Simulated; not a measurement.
# Cd3Ir (Pm-3m): test of the smearing width from a Python script

How much does the smearing width move the energy of Cd3Ir (Pm-3m)? Aim: a test of the smearing width, for Cd3Ir (Pm-3m), run from a script.

All numbers are computed with the Python package of the program. Level of theory: DFT PBEsol, plane waves, PAW.

## (1) The structure

The structure is cubic, space group Pm-3m (No. 221). The conventional cell has a = 4.217 Å, b = 4.217 Å, c = 4.217 Å, α = 90.00°, β = 90.00°, γ = 90.00°. Cd (site symmetry 4/mmm) is surrounded by 8 Cd at 2.98 Å and 4 Ir at 2.98 Å. Ir (site symmetry m-3m) has 12 Cd at 2.98 Å as nearest neighbours.

The script reads POSCAR:

```text
Cd3Ir
1.0
   4.21670400    0.00000000    0.00000000
   0.00000000    4.21670400    0.00000000
   0.00000000    0.00000000    4.21670400
Cd Ir
3 1
Direct
   0.00000000    0.50000000    0.50000000
   0.50000000    0.00000000    0.50000000
   0.50000000    0.50000000    0.00000000
   0.00000000    0.00000000    0.00000000
```

## (2) The script

Input file run_smear.py:

```python
"""How the energy of Cd3Ir depends on the smearing."""

import csv
import warnings

import dft as az
from ase.io import read

warnings.simplefilter("ignore", az.DeckWarning)

atoms = read("POSCAR", format="vasp")
cell = az.Crystal.from_ase(atoms)

calc = cell.calculation()
calc = calc.functional(az.Functional.PBESOL)
calc = calc.kpoints(5, 5, 5).scf(tolerance=1e-08)

rows = []
for value in [0.3, 0.2, 0.1, 0.05]:
    r = calc.occupations("methfessel_paxton", width=value).run(threads=1).report
    rows.append((value, r["free_energy_ev"] / len(r["lattice"]["sites"]), r["n_iterations"], r["n_kpoints"]))

with open("smear.csv", "w", newline="") as handle:
    writer = csv.writer(handle)
    writer.writerow(["width (eV)", "F/atom (eV)", "iterations", "k-points"])
    writer.writerows([round(v, 5) if isinstance(v, float) else v for v in row] for row in rows)

# differences from the last row
for row in rows[:-1]:
    shift = 1000 * (row[1] - rows[-1][1])
    print(f"{row[0]}: {shift:+.2f} meV/atom" + ("  (within 5 meV)" if abs(shift) < 5 else ""))
```

## (3) The calls as engine input

The engine receives this input (first run):

```yaml
crystal:
  lattice:
    - [4.216704, 0.0, 0.0]
    - [0.0, 4.216704, 0.0]
    - [0.0, 0.0, 4.216704]
  atoms:
    - { symbol: Cd, position: [0.0, 0.5, 0.5] }
    - { symbol: Cd, position: [0.5, 0.0, 0.5] }
    - { symbol: Cd, position: [0.5, 0.5, 0.0] }
    - { symbol: Ir, position: [0.0, 0.0, 0.0] }
kpoints:
  mp_grid:
    grid: [5, 5, 5]
hamiltonian:
  xc: pbesol
scf:
  convergence:
    dr2_threshold: 1.0e-08
  occupations:
    method: methfessel_paxton
    width: 0.3
```

## (4) Running it

On the command line:

```console
> python run_smear.py
```

Standard output:

```text
0.3: +1.14 meV/atom  (within 5 meV)
0.2: +0.18 meV/atom  (within 5 meV)
0.1: +0.21 meV/atom  (within 5 meV)
```

It took 3.7 s on 1 thread of Intel Xeon 6975P-C (Granite Rapids), shared host; peak memory 0.47 GiB.

smear.csv, as written:

```csv
width (eV),F/atom (eV),iterations,k-points
0.3,-9087.6999,7,10
0.2,-9087.70086,7,10
0.1,-9087.70083,7,10
0.05,-9087.70104,7,10
```

## (5) What changed from run to run

The engine's inputs for the other runs:

Run 2, against run 1:

```diff
@@ -21 +21 @@
-    width: 0.3
+    width: 0.2
```

Run 3, against run 1:

```diff
@@ -21 +21 @@
-    width: 0.3
+    width: 0.1
```

Run 4, against run 1:

```diff
@@ -21 +21 @@
-    width: 0.3
+    width: 0.05
```

Lines on the test bed's own set-up are left out of the output.

## (6) The runs side by side

From the records of these 4 runs:

| run | width (eV) | energy from run 4 (meV/atom) | the same at zero width (meV/atom) | SCF cycles | CPU time (s) |
| --- | --- | --- | --- | --- | --- |
| 1 | 0.3 | 1.14 | 0.05 | 7 | 0.75 |
| 2 | 0.2 | 0.18 | 0.06 | 7 | 0.64 |
| 3 | 0.1 | 0.21 | 0.15 | 7 | 0.62 |
| 4 | 0.05 | 0.00 | 0.00 | 7 | 0.62 |

Energies are free energies F = E - TS of the smeared occupations. 

## (7) Outcome

| quantity | value |
| --- | --- |
| runs compared | 4 |
| last run but one, from the last | +0.21 meV/atom |
| within 5 meV/atom of the last run from | 0.3 |

What this shows: Going from 0.05 to 0.3 eV changes F by +1.1 meV an atom. This scheme is built to cancel the term in the square of the width, so the shifts stay small and are partly the mesh's error. Reading the output:
- The mesh is modest for a metal, so energies can be off by several to tens of meV an atom and pressures by half a GPa or more; differences at equal mesh fare better.
- The narrowest width needs the finest mesh, so the last row is no converged reference.
- Spin-orbit coupling, which matters for elements this heavy, is left out.
- This cell is a computed structure, which may not be the phase found in nature.
